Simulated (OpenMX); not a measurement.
CoMo:

```
Mo Co
1.0
     2.69493    0.00000    0.00000
    -1.34746    2.33388    0.00000
     0.00000    0.00000    4.18362
Mo Co
1 1
Direct
  0.33333 0.66667 0.00000
  0.66667 0.33333 0.50000
```

The cell comes from a database or a generator and needn't be the stable form of this composition.

* Program: OpenMX 3.8.5
* Task: single point
* Functional: PBE
* Potentials or basis: OpenMX 2013 PBE set, Mo7.0-s3p2d2, Co6.0H-s3p2d2, grid cutoff 500 Ry
* k mesh: 11 × 11 × 7
* Occupations: fermi-dirac, width 0.05 eV
* Spin: collinear spin, ferromagnetic start
* Starting moments: [1.0, 2.0] μB

On this cell: pressure 7.6 GPa; largest force 0.024 eV/Å; net moment 0.57 μB per cell; site moments Mo -0.09; Co +0.66 μB; band gap on the k mesh none (metal or under the smearing width).

The same run follows on a disturbed copy (atoms moved at random, drawn with an rms of 0.05 Å):

```
Mo Co
1.0
     2.69493    0.00000    0.00000
    -1.34746    2.33388    0.00000
     0.00000    0.00000    4.18362
Mo Co
1 1
Direct
  0.33825 0.67769 0.99618
  0.64825 0.33124 0.49590
```

Question: What does the disturbed cell give?

Answer: The energy (extrapolated to zero smearing) moves by +2.4 meV/atom; pressure 7.7 GPa; largest force 0.188 eV/Å; net moment 0.57 μB per cell; site moments Mo -0.09; Co +0.66 μB; band gap on the k mesh none (metal or under the smearing width).

Forces on the atoms (eV/Å):
```
Mo  -0.158 -0.097 -0.008
Co   0.152  0.110  0.001
```

The forces don't sum to zero, so they hold noise of the program's grid.

Caveats: the basis of atomic orbitals isn't converged, which shifts pressures, moduli and gaps.

Of two timed runs behind this (PBE single point; inputs of 2 atoms), the shorter took 5.7 min of wall time and the longer 6 min, on one thread of Arm Neoverse V1. Launch command: `openmx CoMo.dat -nt 1 > CoMo.std`. The hosts were shared, so the times are rough.
